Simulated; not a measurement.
# AlGaH (doublet): correlated methods under varied settings at distance Al1–H3 = 1.818 Å, part 2 of 2

Gaussian basis; the settings change from run to run. Earlier steps stand in the parts before.

## (8) NEVPT4(SD)(7,7)/6-31G

Contents of in.yaml:

```yaml
crystal:
  periodic: [false, false, false]
  atoms:
    - {symbol: Al, position_ang: [0.000000, 0.000000, 0.284167]}
    - {symbol: Ga, position_ang: [0.000000, 0.000000, -2.386333]}
    - {symbol: H, position_ang: [0.000000, 0.000000, 2.102167]}
basis:
  gaussian: {orbitals: 6-31G}
magnetization: {spin_polarized: false, initial_magnetization: 1}
correlation: {method: fic_nevpt4_sd, electrons: outside_noble_gas, active_space: {window: {electrons: 7, orbitals: 7}}}
```

The run is started by

```
dft run in.yaml --threads 1 --pin off --events-out ev --progress --plain --max-ram 2393MiB
```

Standard output:

```text
Functional definition: HF
  name "HF"
  cite "Fock, Z. Phys. 61, 126 (1930) doi:10.1007/BF01340294"
  parent pbe
  exchange = exact_x
  correlation = 0
420 factors; integrals over basis functions are off by at most 2.1e-4 eV
mean field evaluation 1: about -58921.0619 eV, gradient 7.1e0 eV
mean field evaluation 2: about -58921.0723 eV, gradient 7.1e0 eV
mean field evaluation 4: about -58921.5988 eV, gradient 1.4e0 eV
mean field evaluation 8: about -58921.6181 eV, gradient 2.9e-1 eV
mean field evaluation 16: about -58921.4834 eV, gradient 2.5e0 eV
mean field evaluation 32: about -58920.7674 eV, gradient 3.9e0 eV
mean field -58921.62601420 eV, -2165.3298175093 hartree, gradient 1.8e-6 eV, S^2 0.750000; 4 other end points of the search recorded, 0 dependent functions left out
reference -58921.62601420 eV, -2165.3298175093 hartree; 23, 22 occupied and 21, 22 virtual orbitals, 420 factors
state -58922.95983991 eV, -2165.3788347002 hartree
state -58922.95983991 eV, -2165.3788347002 hartree; corrected -58923.89957191 eV, -2165.4133692140 hartree
Total energy: -58923.89957191 eV, -2165.4133692140 hartree
```

Wall time 17 s (1 thread of Arm Neoverse V2, shared host).

From the report: 600 determinants; active occupations 1.98, 1.96, 1.92, 0.98, 0.08, 0.05, 0.02.

## (9) CCSDT/6-31G

in.yaml, as its differences from that of step 8:

```diff
@@ -9,2 +9,4 @@
 magnetization: {spin_polarized: false, initial_magnetization: 1}
-correlation: {method: fic_nevpt4_sd, electrons: outside_noble_gas, active_space: {window: {electrons: 7, orbitals: 7}}}
+hamiltonian: {xc: {name: B3LYP}}
+correlation: {method: ccsdt, electrons: outside_noble_gas}
+scf: {lower_state_search: light}
```

Same command.

Standard output:

```text
Functional definition: B3LYP
  name "B3LYP"
  cite "Stephens, Devlin, Chabalowski & Frisch, J. Phys. Chem. 98, 11623 (1994) doi:10.1021/j100096a001"
  cite "Becke, Phys. Rev. A 38, 3098 (1988) doi:10.1103/PhysRevA.38.3098"
  cite "Lee, Yang & Parr, Phys. Rev. B 37, 785 (1988) doi:10.1103/PhysRevB.37.785"
  cite "Vosko, Wilk & Nusair, Can. J. Phys. 58, 1200 (1980) doi:10.1139/p80-159"
  parameter a0 = 0.2
  parameter ax = 0.72
  parameter ac = 0.81
  exchange = (1 - a0 - ax)*slater_x + ax*b88_x + a0*exact_x
  correlation = (1 - ac)*vwn_rpa_c + ac*lyp_c
723 factors; integrals over basis functions are off by at most 9.0e-8 eV
mean field evaluation 1: about -58980.7084 eV, gradient 1.0e1 eV
mean field evaluation 2: about -58980.7199 eV, gradient 1.0e1 eV
mean field evaluation 4: about -58981.0771 eV, gradient 2.8e0 eV
mean field evaluation 8: about -58981.1253 eV, gradient 1.7e-1 eV
mean field evaluation 16: about -58981.1255 eV, gradient 1.9e-5 eV
mean field evaluation 32: about -58981.1297 eV, gradient 4.7e-1 eV
mean field -58981.12551955 eV, -2167.5163840008 hartree, gradient 5.5e-7 eV, S^2 0.750000; 2 other end points of the search recorded, 0 dependent functions left out
mean field evaluation 64: about -58921.6437 eV, gradient 9.3e-2 eV
19 core orbitals not correlated: weight in the atoms' cores, before any rotation towards them, 0.998 or more for the frozen orbitals, at most 0.000 for the correlated occupied ones
reference -58921.28982304 eV, -2165.3174627119 hartree; 4, 3 occupied and 21, 22 virtual orbitals, 723 factors
second order -1.68975961 eV of doubles, -0.17109249 eV of singles
cycle   1  -2.28053028 eV  change   -4.3e-1 eV  update   8.2e-2
cycle   2  -2.57038594 eV  change   -2.9e-1 eV  update   4.0e-2
cycle   3  -2.60192634 eV  change   -3.2e-2 eV  update   1.4e-2
cycle   4  -2.61273222 eV  change   -1.1e-2 eV  update   6.7e-3
cycle   5  -2.61564371 eV  change   -2.9e-3 eV  update   2.5e-3
cycle   6  -2.61503760 eV  change    6.1e-4 eV  update   1.2e-3
cycle   7  -2.61475947 eV  change    2.8e-4 eV  update   6.4e-4
cycle   8  -2.61501869 eV  change   -2.6e-4 eV  update   3.5e-4
cycle   9  -2.61506577 eV  change   -4.7e-5 eV  update   1.6e-4
cycle  10  -2.61496063 eV  change    1.1e-4 eV  update   7.4e-5
cycle  11  -2.61495179 eV  change    8.8e-6 eV  update   3.9e-5
cycle  12  -2.61496152 eV  change   -9.7e-6 eV  update   1.7e-5
cycle  13  -2.61497405 eV  change   -1.3e-5 eV  update   7.7e-6
cycle  14  -2.61497908 eV  change   -5.0e-6 eV  update   3.5e-6
cycle  15  -2.61497871 eV  change    3.7e-7 eV  update   1.7e-6
cycle  16  -2.61497774 eV  change    9.7e-7 eV  update   8.9e-7
cycle  17  -2.61497727 eV  change    4.7e-7 eV  update   4.7e-7
Total energy: -58923.90480030 eV, -2165.4135613540 hartree
```

Wall time 4.5 s (1 thread of Arm Neoverse V2, shared host).

From the report: correlation -2.6150 eV; T1 0.024; largest double amplitude 0.10. The orbitals are Kohn-Sham ones, so correlation energy and T1 don't compare with those on Hartree-Fock orbitals.

## (10) CASSCF(3,6)/6-31G

in.yaml, as its differences from that of step 9:

```diff
@@ -9,4 +9,2 @@
 magnetization: {spin_polarized: false, initial_magnetization: 1}
-hamiltonian: {xc: {name: B3LYP}}
-correlation: {method: ccsdt, electrons: outside_noble_gas}
-scf: {lower_state_search: light}
+correlation: {active_space: {window: {electrons: 3, orbitals: 6}}}
```

Same command.

Standard output:

```text
Functional definition: HF
  name "HF"
  cite "Fock, Z. Phys. 61, 126 (1930) doi:10.1007/BF01340294"
  parent pbe
  exchange = exact_x
  correlation = 0
420 factors; integrals over basis functions are off by at most 2.1e-4 eV
mean field evaluation 1: about -58921.0619 eV, gradient 7.1e0 eV
mean field evaluation 2: about -58921.0723 eV, gradient 7.1e0 eV
mean field evaluation 4: about -58921.5988 eV, gradient 1.4e0 eV
mean field evaluation 8: about -58921.6181 eV, gradient 2.9e-1 eV
mean field evaluation 16: about -58921.4834 eV, gradient 2.5e0 eV
mean field evaluation 32: about -58920.7674 eV, gradient 3.9e0 eV
mean field -58921.62601420 eV, -2165.3298175093 hartree, gradient 1.8e-6 eV, S^2 0.750000; 4 other end points of the search recorded, 0 dependent functions left out
reference -58921.62601420 eV, -2165.3298175093 hartree; 23, 22 occupied and 21, 22 virtual orbitals, 420 factors
state -58922.39665729 eV, -2165.3581381207 hartree
Total energy: -58922.39665729 eV, -2165.3581381207 hartree
```

It took 2.4 s on 1 thread of Arm Neoverse V2, shared host.

From the report: 90 determinants; active occupations 1.91, 1.00, 0.04, 0.03, 0.02, 0.00.

## (11) The runs in one table

Where basis and cores are those of an earlier FCI/6-31G run (-58924.0352 eV), and the state is the same kind, the miss against it is given. † marks a result that the program doubts.

```
                                          level         correlated  functions  energy (eV)  from FCI (meV)   time
                          CCSDT(Q) on UHF/6-31G  outside noble gas         44  -58924.0304             4.8  6.5 s
CASSCF(3,8)/cc-pVDZ (lowest root of an average)                            50  -58931.3098                    6 s
                            NEVPT2(7,6)/6-31G †            valence         44  -58927.9898                  6.5 s
                           CCSD(T) on UHF/6-31G  outside noble gas         44  -58924.0027            32.6    8 s
                                     CISD/6-31G  outside noble gas         44  -58923.8149           220.3  1.2 s
                             CCSD on ROHF/6-31G                all         44  -58929.2748                  7.5 s
                          NEVPT4(SD)(7,7)/6-31G  outside noble gas         44  -58923.8996           135.6   17 s
                CCSDT/6-31G (on B3LYP orbitals)  outside noble gas         44  -58923.9048           130.4  4.5 s
                              CASSCF(3,6)/6-31G                            44  -58922.3967          1638.6  2.4 s
```

## (12) What came out

The summary covers parts 1 to 2.

| quantity | value |
| --- | --- |
| runs | 9 |
| quickest | CISD/6-31G, 1.2 s |
| slowest | NEVPT4(SD)(7,7)/6-31G, 17 s |

What this shows: Total energies in different bases, with other cores or another treatment of relativity can't be set against each other. NEVPT4(SD)(7,7)/6-31G took 14 times as long as CISD/6-31G; the jobs differ in more than the method. Among the correlated runs with a miss given, it spans +5 to +220 meV. Hartree-Fock, CASSCF and CASCI lack dynamic correlation by design. Cores frozen from Kohn-Sham orbitals shift the total energy.
